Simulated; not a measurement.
# Li2Se: elastic constants

The task, for Li2Se: compute the elastic constants.

Program: an electronic-structure code. Level of theory: DFT PBE, scalar-relativistic, plane waves, PAW. These are calculated values, not measurements.

2 further runs of the same task are left out: 2 set aside as unsound or not needed.

### Step 1. The structure to begin with

The structure is cubic, space group Fm-3m (No. 225). The conventional cell has a = 6.006 Å, b = 6.006 Å, c = 6.006 Å, α = 90.00°, β = 90.00°, γ = 90.00°. Around Li (site symmetry -43m) lie 4 Se at 2.60 Å. Se (site symmetry m-3m) is surrounded by 8 Li at 2.60 Å.

Coordinates:

```cif
data_structure
_symmetry_space_group_name_H-M 'P 1'
_symmetry_Int_Tables_number 1
_cell_length_a 4.2470
_cell_length_b 4.2470
_cell_length_c 4.2470
_cell_angle_alpha 60.000
_cell_angle_beta 60.000
_cell_angle_gamma 60.000
_cell_volume 54.17
loop_
_atom_site_label
_atom_site_type_symbol
_atom_site_fract_x
_atom_site_fract_y
_atom_site_fract_z
_atom_site_occupancy
Li1 Li 0.25000 0.25000 0.25000 1
Li2 Li 0.75000 0.75000 0.75000 1
Se1 Se 0.00000 0.00000 0.00000 1
```

It is the result of an earlier relaxation at this level (volume 18.06 Å³/atom; gap on the mesh: 2.98 eV).

### Step 2. Strained cells: the elastic tensor

input.yaml

```yaml
crystal:
  lattice:
    - [0.0, 3.0031136727, 3.0031136727]
    - [3.0031136727, 0.0, 3.0031136727]
    - [3.0031136727, 3.0031136727, 0.0]
  atoms:
    - { symbol: Li, position: [0.25, 0.25, 0.25] }
    - { symbol: Li, position: [0.75, 0.75, 0.75] }
    - { symbol: Se, position: [0.0, 0.0, 0.0] }
basis:
  ecutwfc: 420
kpoints:
  mp_grid: { grid: [8, 8, 8] }
hamiltonian:
  xc: pbe
scf:
  occupations: { method: fixed }
output:
  forces: true
  stress: true
  eigenvalues: true
elastic:
  mode: relaxed_ion
  stencil: two_point
```

Run with:

```sh
$ dft run input.yaml --threads 1 --pin off --max-ram 2560MiB --backend cpu --events-out ev --progress --plain --runs-dir out
```

Standard output:

```text
Warning: RAYON_NUM_THREADS=1 ignored (pool sized by the plan → 1); use --threads N
Engine: dft, x86_64-unknown-linux-gnu
Pseudopotentials: kind: paw
Pseudopotential: Li, paw, valence charge 3, recommended cutoff 420 eV (normal), Li.paw
Pseudopotential: Se, paw, valence charge 16, recommended cutoff 420 eV (normal), Se.paw
Functional definition: PBE
  parameter kappa = 0.804
  parameter beta = 0.06672455060314922
  exchange = pbe_x(kappa = kappa, mu = beta*pi^2/3)
  correlation = pbe_c(beta = beta)
Crystal: 3 atoms, lattice volume = 54.168 Å³
Basis set: ecut = 420 eV, 1067 PW (Γ), exchange–correlation on 60×60×60 points (8 copies of the dense FFT grid, shifted against one another)
Bands: 15, of which v1, the nominal top of the filled ones, is band 11 counted from 1 (10 counted from 0)
Symmetry: 48 space group operations
Space group: Fm-3m (ITA 225), of the structure as read, at distance tolerance 3.8e-5 Å
k-points: 29 of 512
Non-local potential: Li, projectors of the file, l = 0: 3, l = 1: 2, l = 2: 1
Non-local potential: Se, projectors of the file, l = 0: 2, l = 1: 2, l = 2: 3, l = 3: 1
PAW form: soft (Blöchl's): semilocal exchange-correlation on the pseudo side does not see the compensation charge
PAW one-centre angular grid: Li, 110 points (default); XC on 64 Gauss nodes
PAW one-centre angular grid: Se, 590 points (default); XC on 64 Gauss nodes
Initial density: superposition of atomic densities (neutral atoms: chi_scale 0, normalization atom), corrected by the library's trained network
Initial wavefunctions: pseudopotential atomic-orbital guess
Functional: x = pbe(κ = 0.804, μ = 0.2195149727645171), c = pbe(β = 0.06672455060314922)
SCF iter   1: F=—  HF=-5882.266292 eV  |F-HF|=—  |Δ(HF+E_count)|=         —  Δρ=4.30e-4  dr2=9.41e-5  ethr=1.77e-3  ⟨swp⟩=3.9  Hψ=1800  notcnv=0  defer=21
preconditioner: auto → none  [insulator: Δε(μ)=2.985 eV  Ē_g=10.385 eV  n_scr=14 (ndim 8)  ℏωp=14.3 eV  f_vac=0.048  ε∞_Penn≈2.9]
SCF iter   2: F=—  HF=-5882.266171 eV  |F-HF|=—  |Δ(HF+E_count)|=   1.21e-4  Δρ=3.45e-4  dr2=1.08e-4  ethr=4.28e-7  ⟨swp⟩=2.0  Hψ=1050  notcnv=0  defer=52
SCF iter   3: F=—  HF=-5882.266139 eV  |F-HF|=—  |Δ(HF+E_count)|=   3.23e-5  Δρ=1.64e-4  dr2=2.13e-5  ethr=4.28e-7  ⟨swp⟩=2.9  Hψ=742  notcnv=0  defer=20
SCF iter   4: F=—  HF=-5882.266145 eV  |F-HF|=—  |Δ(HF+E_count)|=   6.27e-6  Δρ=6.62e-5  dr2=3.58e-6  ethr=9.66e-8  ⟨swp⟩=2.0  Hψ=762  notcnv=0  defer=27
SCF iter   5: F=—  HF=-5882.266145 eV  |F-HF|=—  |Δ(HF+E_count)|=   7.18e-7  Δρ=3.10e-5  dr2=7.86e-7  ethr=1.63e-8  ⟨swp⟩=2.3  Hψ=603  notcnv=0
SCF iter   6: F=—  HF=-5882.266145 eV  |F-HF|=—  |Δ(HF+E_count)|=   2.75e-8  Δρ=1.22e-5  dr2=1.27e-7  ethr=3.57e-9  ⟨swp⟩=2.4  Hψ=645  notcnv=0
SCF iter   7: F=—  HF=-5882.266145 eV  |F-HF|=—  |Δ(HF+E_count)|=   5.73e-8  Δρ=3.43e-6  dr2=1.00e-8  ethr=5.78e-10  ⟨swp⟩=2.6  Hψ=654  notcnv=0
SCF iter   8: F=—  HF=-5882.266145 eV  |F-HF|=—  |Δ(HF+E_count)|=   4.83e-9  Δρ=7.02e-7  dr2=4.14e-10  ethr=4.55e-11  ⟨swp⟩=2.6  Hψ=702  notcnv=0
SCF iter   9: F=—  HF=-5882.266145 eV  |F-HF|=—  |Δ(HF+E_count)|=  2.04e-10  Δρ=3.34e-8  dr2=9.29e-13  ethr=1.88e-12  ⟨swp⟩=2.0  Hψ=731  notcnv=0
SCF iter  10: F=-5882.266145 eV  HF=-5882.266145 eV  |F-HF|=9.09e-13  |Δ(HF+E_count)|=  2.73e-12  Δρ=1.07e-9  dr2=5.60e-16  ethr=1.00e-12  ⟨swp⟩=5.0  Hψ=1962  notcnv=0
SCF 1 converged in 10 iterations: F = -5882.266145 eV  dr2 = 5.60e-16
Crystal: 3 atoms, lattice volume = 54.060 Å³
Symmetry: 16 space group operations
k-points: 59 of 512
Initial density: handed on by an earlier stage of this run
Initial wavefunctions: those handed on with the density
iter 1 solved again at ethr=1.07e-8 eV; its pass at ethr=3.10e-3 eV (dr2=2.35e-6 eV) is discarded
SCF iter   1: F=—  HF=-5882.266092 eV  |F-HF|=—  |Δ(HF+E_count)|=         —  Δρ=6.28e-5  dr2=1.74e-6  ethr=1.07e-8  ⟨swp⟩=2.3  Hψ=4740  notcnv=0  defer=62
preconditioner: auto → none  [insulator: Δε(μ)=2.969 eV  Ē_g=10.391 eV  n_scr=14 (ndim 8)  ℏωp=14.3 eV  f_vac=0.048  ε∞_Penn≈2.9]
SCF iter   2: F=—  HF=-5882.266097 eV  |F-HF|=—  |Δ(HF+E_count)|=   5.37e-6  Δρ=2.97e-5  dr2=4.19e-7  ethr=7.89e-9  ⟨swp⟩=2.0  Hψ=1239  notcnv=0  defer=62
SCF iter   3: F=—  HF=-5882.266098 eV  |F-HF|=—  |Δ(HF+E_count)|=   3.02e-7  Δρ=9.48e-6  dr2=5.45e-8  ethr=1.91e-9  ⟨swp⟩=2.9  Hψ=1485  notcnv=0  defer=62
SCF iter   4: F=—  HF=-5882.266098 eV  |F-HF|=—  |Δ(HF+E_count)|=   3.93e-9  Δρ=1.10e-6  dr2=6.75e-10  ethr=2.48e-10  ⟨swp⟩=2.0  Hψ=1534  notcnv=0  defer=62
SCF iter   5: F=—  HF=-5882.266098 eV  |F-HF|=—  |Δ(HF+E_count)|=   1.33e-9  Δρ=3.67e-7  dr2=4.45e-11  ethr=3.07e-12  ⟨swp⟩=3.0  Hψ=1470  notcnv=0  defer=62
SCF iter   6: F=—  HF=-5882.266098 eV  |F-HF|=—  |Δ(HF+E_count)|=  1.00e-10  Δρ=3.10e-8  dr2=3.26e-13  ethr=2.02e-13 (applied; sched 1.00e-12)  ⟨swp⟩=2.0  Hψ=1121  notcnv=0  defer=62
SCF iter   7: F=-5882.266098 eV  HF=-5882.266098 eV  |F-HF|=0.00e0  |Δ(HF+E_count)|=  1.82e-12  Δρ=3.70e-9  dr2=7.37e-15  ethr=1.00e-12  ⟨swp⟩=4.0  Hψ=2840  notcnv=0
SCF 2 converged in 7 iterations: F = -5882.266098 eV  dr2 = 7.37e-15
Crystal: 3 atoms, lattice volume = 54.277 Å³
iter 1 solved again at ethr=2.51e-9 eV; its pass at ethr=3.10e-3 eV (dr2=5.53e-7 eV) is discarded
SCF iter   1: F=—  HF=-5882.265372 eV  |F-HF|=—  |Δ(HF+E_count)|=         —  Δρ=2.01e-4  dr2=5.49e-7  ethr=2.51e-9  ⟨swp⟩=1.6  Hψ=4010  notcnv=0  defer=62
preconditioner: auto → none  [insulator: Δε(μ)=2.980 eV  Ē_g=10.375 eV  n_scr=14 (ndim 8)  ℏωp=14.3 eV  f_vac=0.048  ε∞_Penn≈2.9]
SCF iter   2: F=—  HF=-5882.265922 eV  |F-HF|=—  |Δ(HF+E_count)|=   5.50e-4  Δρ=1.00e-4  dr2=1.39e-7  ethr=2.50e-9  ⟨swp⟩=2.0  Hψ=1298  notcnv=0  defer=62
SCF iter   3: F=—  HF=-5882.266084 eV  |F-HF|=—  |Δ(HF+E_count)|=   1.62e-4  Δρ=3.14e-5  dr2=1.64e-8  ethr=6.33e-10  ⟨swp⟩=2.0  Hψ=1126  notcnv=0  defer=67
SCF iter   4: F=—  HF=-5882.266101 eV  |F-HF|=—  |Δ(HF+E_count)|=   1.72e-5  Δρ=2.77e-6  dr2=4.10e-10  ethr=7.46e-11  ⟨swp⟩=2.0  Hψ=1528  notcnv=0  defer=67
SCF iter   5: F=—  HF=-5882.266101 eV  |F-HF|=—  |Δ(HF+E_count)|=   1.29e-7  Δρ=2.41e-7  dr2=3.15e-11  ethr=1.86e-12  ⟨swp⟩=2.0  Hψ=1534  notcnv=0  defer=67
SCF iter   6: F=—  HF=-5882.266101 eV  |F-HF|=—  |Δ(HF+E_count)|=  4.09e-10  Δρ=6.83e-8  dr2=5.09e-12  ethr=1.43e-13 (applied; sched 1.00e-12)  ⟨swp⟩=2.0  Hψ=1534  notcnv=0  defer=67
SCF iter   7: F=-5882.266101 eV  HF=-5882.266101 eV  |F-HF|=0.00e0  |Δ(HF+E_count)|=  1.27e-11  Δρ=7.85e-9  dr2=6.63e-14  ethr=1.00e-12  ⟨swp⟩=2.8  Hψ=3040  notcnv=0
SCF 3 converged in 7 iterations: F = -5882.266101 eV  dr2 = 6.63e-14
Symmetry: 8 space group operations
k-points: 95 of 512
Initial wavefunctions: pseudopotential atomic-orbital guess (no wavefunctions were taken with the density)
iter 1 solved again at ethr=4.03e-6 eV; its pass at ethr=3.10e-3 eV (dr2=8.86e-4 eV) is discarded
SCF iter   1: F=—  HF=-5882.266007 eV  |F-HF|=—  |Δ(HF+E_count)|=         —  Δρ=1.98e-3  dr2=8.23e-4  ethr=4.03e-6  ⟨swp⟩=2.0  Hψ=8606  notcnv=0  defer=120
preconditioner: auto → none  [insulator: Δε(μ)=2.972 eV  Ē_g=10.383 eV  n_scr=14 (ndim 8)  ℏωp=14.3 eV  f_vac=0.048  ε∞_Penn≈2.9]
SCF iter   2: F=—  HF=-5882.266033 eV  |F-HF|=—  |Δ(HF+E_count)|=   2.59e-5  Δρ=8.45e-4  dr2=1.09e-4  ethr=3.74e-6  ⟨swp⟩=2.0  Hψ=1995  notcnv=0  defer=190
SCF iter   3: F=—  HF=-5882.266114 eV  |F-HF|=—  |Δ(HF+E_count)|=   8.11e-5  Δρ=1.01e-4  dr2=9.55e-7  ethr=4.96e-7  ⟨swp⟩=2.0  Hψ=2001  notcnv=0  defer=110
SCF iter   4: F=—  HF=-5882.266124 eV  |F-HF|=—  |Δ(HF+E_count)|=   1.02e-5  Δρ=7.54e-6  dr2=1.32e-8  ethr=4.34e-9  ⟨swp⟩=2.1  Hψ=2368  notcnv=0  defer=1
SCF iter   5: F=—  HF=-5882.266124 eV  |F-HF|=—  |Δ(HF+E_count)|=   1.38e-8  Δρ=3.13e-6  dr2=7.50e-9  ethr=5.98e-11  ⟨swp⟩=2.0  Hψ=2470  notcnv=0  defer=1
SCF iter   6: F=—  HF=-5882.266124 eV  |F-HF|=—  |Δ(HF+E_count)|=   4.88e-9  Δρ=5.41e-7  dr2=7.08e-11  ethr=3.41e-11  ⟨swp⟩=2.0  Hψ=2470  notcnv=0  defer=1
SCF iter   7: F=—  HF=-5882.266124 eV  |F-HF|=—  |Δ(HF+E_count)|=  9.09e-13  Δρ=1.24e-7  dr2=4.38e-12  ethr=3.22e-13 (applied; sched 1.00e-12)  ⟨swp⟩=2.0  Hψ=2467  notcnv=0  defer=1
SCF iter   8: F=—  HF=-5882.266124 eV  |F-HF|=—  |Δ(HF+E_count)|=  3.64e-12  Δρ=1.91e-8  dr2=1.16e-13  ethr=1.99e-14 (applied; sched 1.00e-12)  ⟨swp⟩=2.0  Hψ=2470  notcnv=0  defer=1
SCF iter   9: F=-5882.266124 eV  HF=-5882.266124 eV  |F-HF|=3.64e-12  |Δ(HF+E_count)|=  9.09e-13  Δρ=1.61e-9  dr2=1.45e-15  ethr=1.00e-12  ⟨swp⟩=4.0  Hψ=4044  notcnv=0
SCF 4 converged in 9 iterations: F = -5882.266124 eV  dr2 = 1.45e-15
relax step   1: F+E_penalty+E_count = -5882.26612403 eV  Δ(F+E_penalty+E_count) = +0.000e0 eV  max|allowed force component| = 2.188e-3 eV/Å  Δτ_max = 0.0000 Å  (9 SCF iters, accepted)
[... 10 lines left out ...]
relax step   2: F+E_penalty+E_count = -5882.26612558 eV  Δ(F+E_penalty+E_count) = -1.546e-6 eV  max|allowed force component| = 5.278e-4 eV/Å  Δτ_max = 0.0009 Å  (7 SCF iters, accepted)
[... 9 lines left out ...]
relax step   3: F+E_penalty+E_count = -5882.26612567 eV  Δ(F+E_penalty+E_count) = -9.547e-8 eV  max|allowed force component| = 4.498e-8 eV/Å  Δτ_max = 0.0002 Å  (7 SCF iters, accepted)
[... 23 lines left out ...]
relax step   1: F+E_penalty+E_count = -5882.26612403 eV  Δ(F+E_penalty+E_count) = +0.000e0 eV  max|allowed force component| = 2.188e-3 eV/Å  Δτ_max = 0.0000 Å  (9 SCF iters, accepted)
[... 9 lines left out ...]
relax step   2: F+E_penalty+E_count = -5882.26612567 eV  Δ(F+E_penalty+E_count) = -1.641e-6 eV  max|allowed force component| = 1.915e-7 eV/Å  Δτ_max = 0.0008 Å  (7 SCF iters, accepted)
iter 1 solved again at ethr=8.64e-12 eV; its pass at ethr=3.10e-3 eV (dr2=1.90e-9 eV) is discarded
SCF iter   1: F=—  HF=-5882.266121 eV  |F-HF|=—  |Δ(HF+E_count)|=         —  Δρ=2.21e-6  dr2=1.98e-9  ethr=8.64e-12  ⟨swp⟩=2.0  Hψ=6787  notcnv=0
SCF iter   2: F=—  HF=-5882.266126 eV  |F-HF|=—  |Δ(HF+E_count)|=   4.78e-6  Δρ=1.58e-6  dr2=1.63e-9  ethr=8.64e-12  ⟨swp⟩=3.3  Hψ=2993  notcnv=0
SCF iter   3: F=—  HF=-5882.266126 eV  |F-HF|=—  |Δ(HF+E_count)|=  1.40e-10  Δρ=8.60e-7  dr2=3.74e-10  ethr=7.40e-12  ⟨swp⟩=2.0  Hψ=1621  notcnv=0
SCF iter   4: F=—  HF=-5882.266126 eV  |F-HF|=—  |Δ(HF+E_count)|=  8.19e-11  Δρ=5.23e-7  dr2=1.14e-10  ethr=1.70e-12  ⟨swp⟩=1.7  Hψ=1520  notcnv=0
SCF iter   5: F=—  HF=-5882.266126 eV  |F-HF|=—  |Δ(HF+E_count)|=  5.28e-11  Δρ=3.91e-7  dr2=6.16e-11  ethr=5.17e-13 (applied; sched 1.00e-12)  ⟨swp⟩=1.0  Hψ=1425  notcnv=0
SCF iter   6: F=—  HF=-5882.266126 eV  |F-HF|=—  |Δ(HF+E_count)|=  3.46e-11  Δρ=2.91e-7  dr2=3.42e-11  ethr=2.80e-13 (applied; sched 1.00e-12)  ⟨swp⟩=1.0  Hψ=1425  notcnv=0
SCF iter   7: F=—  HF=-5882.266126 eV  |F-HF|=—  |Δ(HF+E_count)|=  2.36e-11  Δρ=2.00e-7  dr2=1.60e-11  ethr=1.55e-13 (applied; sched 1.00e-12)  ⟨swp⟩=1.0  Hψ=1425  notcnv=0
SCF iter   8: F=—  HF=-5882.266126 eV  |F-HF|=—  |Δ(HF+E_count)|=  1.64e-11  Δρ=1.05e-7  dr2=4.43e-12  ethr=7.28e-14 (applied; sched 1.00e-12)  ⟨swp⟩=2.3  Hψ=1803  notcnv=0
SCF iter   9: F=—  HF=-5882.266126 eV  |F-HF|=—  |Δ(HF+E_count)|=  5.46e-12  Δρ=3.73e-8  dr2=5.60e-13  ethr=2.01e-14 (applied; sched 1.00e-12)  ⟨swp⟩=2.0  Hψ=1768  notcnv=0
SCF iter  10: F=-5882.266126 eV  HF=-5882.266126 eV  |F-HF|=1.82e-12  |Δ(HF+E_count)|=    0.00e0  Δρ=3.05e-10  dr2=4.18e-17  ethr=1.00e-12  ⟨swp⟩=2.6  Hψ=4951  notcnv=0
SCF 10 converged in 10 iterations: F = -5882.266126 eV  dr2 = 4.18e-17
SCF converged after 10 iterations
Free energy (F): -5882.266145 eV
Harris-Foulkes:  -5882.266145 eV  (|F-HF|=9.09e-13)
Internal energy: -5882.266145 eV  (E = F + TS)
E sigma→0 (E₀):  -5882.266145 eV
Fermi energy:    3.400777 eV
--- Per-component energies (eV) ---
  E_band       = -590.258767
  E_kinetic    = 164.168719
  E_local      = -3020.835288  (includes V_loc(G=0)·N_el)
  E_nonlocal   = -662.862622
  E_hartree    = 1431.354719
  E_xc         = -127.112807
  E_vxc        = -127.760596  (∫ρ·V_xc dr)
  E_paw        = -1952.992674  (= ΣΔE_a)
  E_vpaw       = 194.322020  (= ΣTr[D̂ρ^β])
  E_aug_tail   = -0.000436  (compensation charges beyond the density's cutoff)
  E_ewald      = -1713.985755
  E_smearing   = -0.000000  (= −TS)
  E_closure    = 0.000000  (closes the sum)
  Σ components = -5882.266145   (vs F -5882.266145, Δ=0.00e0)
--- Forces (eV/Å), atoms counted from 1 ---
  atom   1  Li     0.00000000     0.00000000    -0.00000000
  atom   2  Li     0.00000000    -0.00000000    -0.00000000
  atom   3  Se     0.00000000     0.00000000     0.00000000
  max |Σ_I F_I| component: 2.31e-17 eV/Å
--- Stress (GPa, compression-positive) ---
        0.002553      -0.000000       0.000000
       -0.000000       0.002553      -0.000000
       -0.000000      -0.000000       0.002553
  P = ⅓ Tr σ = 0.0026 GPa (0.026 kbar)
--- Band table (eV; the first three rows and the last of 29) ---
  k-point 0: bands = ["-42.1850", "-42.1850", "-42.1850", "-42.1809", "-42.1809", "-41.2990", "-41.2752", "-7.9902", "3.4008", "3.4008", "3.4008", "6.7786", "9.0289", "9.0289", "9.0289"]
  k-point 1: bands = ["-42.1851", "-42.1850", "-42.1850", "-42.1808", "-42.1808", "-41.2980", "-41.2759", "-7.9418", "2.7503", "3.3091", "3.3091", "7.2693", "9.2573", "9.2573", "9.3897"]
  k-point 2: bands = ["-42.1855", "-42.1849", "-42.1849", "-42.1808", "-42.1808", "-41.2952", "-41.2781", "-7.8190", "1.6474", "3.1121", "3.1121", "7.9216", "9.5695", "9.5695", "10.2832"]
  k-point 28: bands = ["-42.1856", "-42.1856", "-42.1848", "-42.1809", "-42.1808", "-41.2858", "-41.2858", "-7.5110", "1.5045", "1.5045", "1.6536", "8.5554", "9.7850", "11.4331", "11.4331"]
--- Elastic constants: 2 strain directions × 2 members + reference (group order 48) ---
  dense FFT box of the reference and of every strained cell: 30×30×30
  strains applied: 11, 23; error gains: componentwise 1.00 (the most a stress slope's error grows in a printed constant), spectral 1.73 (1 for all six strains in a standard setting)
  C = ∂σ_k/∂η_j (tension-positive GPa; Voigt order 11 22 33 23 13 12):
        66.625     17.235     17.235      0.000     -0.000     -0.000
        17.235     66.625     17.235      0.000      0.000      0.000
        17.235     17.235     66.625      0.000      0.000      0.000
        -0.000      0.000      0.000     27.669     -0.000     -0.000
        -0.000      0.000      0.000      0.000     27.669      0.000
        -0.000      0.000     -0.000     -0.000     -0.000     27.669
  reference stress σ⁰ (GPa):     -0.003     -0.003     -0.003      0.000      0.000      0.000
  C* (energy form; C + prestress term) asymmetry max|C*_kj − C*_jk| = 1.158e-16 GPa — a small one proves nothing (zero by symmetry where the batch's group is 432, −43m or m−3m); a large one is finite-difference/SCF noise where every solve meets its electron count
  moduli (Voigt/Reuss/Hill, GPa): K = 33.70/33.70/33.70   G = 26.48/26.40/26.44   E = 62.87   ν = 0.189
  mechanically stable: yes (min eigenvalue of sym C = 27.67 GPa)
  strain η (Voigt 11):  stress-route row diagonal C_11 = 66.62 GPa, energy-path curvature d²(F+E_count+ΔE)/dδ²/Ω₀ = 66.95 GPa
         δ    σ_11 (GPa)             F (eV)   n_scf  n_hpsi   n_pw
    -2.000e-3      -0.1362       -5882.2660976       7   15381   1067   relax 0 steps, max|allowed force component| 6.13e-17 eV/Å
     2.000e-3       0.1303       -5882.2661011       7   15018   1068   relax 0 steps, max|allowed force component| 5.67e-17 eV/Å
  strain η (Voigt 23):  stress-route row diagonal C_44 = 27.67 GPa, energy-path curvature d²(F+E_count+ΔE)/dδ²/Ω₀ = 27.99 GPa
         δ    σ_23 (GPa)             F (eV)   n_scf  n_hpsi   n_pw
    -2.000e-3      -0.0553       -5882.2661257      10   27248   1068   relax 3 steps, max|allowed force component| 4.50e-8 eV/Å
     2.000e-3       0.0553       -5882.2661257      10   27252   1068   relax 2 steps, max|allowed force component| 1.92e-7 eV/Å
```

It took 36 s on 1 thread of Intel Xeon Platinum 8488C (Sapphire Rapids), shared host; peak memory 0.45 GiB.

What follows for a polycrystal (Hill averages; density 2.846 g/cm³):

| quantity | value |
| --- | --- |
| bulk modulus B | 33.7 GPa |
| shear modulus G | 26.4 GPa |
| B/G | 1.27 |
| universal anisotropy index | 0.02 |
| sound speeds v_l, v_t | 4922, 3048 m/s |
| Debye temperature Θ | 381 K |

### Step 3. Summary of results

| quantity | value |
| --- | --- |
| C11, C12, C44 (relaxed-ion) | 67, 17, 28 GPa |
| B, G, E (Hill) (relaxed-ion) | 34, 26, 63 GPa |
| Poisson ratio (relaxed-ion) | 0.19 |
| Debye temperature | 381 K |

The tensor is positive definite (least eigenvalue 28 GPa), so the crystal resists every homogeneous strain. By Pugh's rule of thumb B/G = 1.27 (under 1.75) points to a brittle solid; the elastic response is close to isotropic.
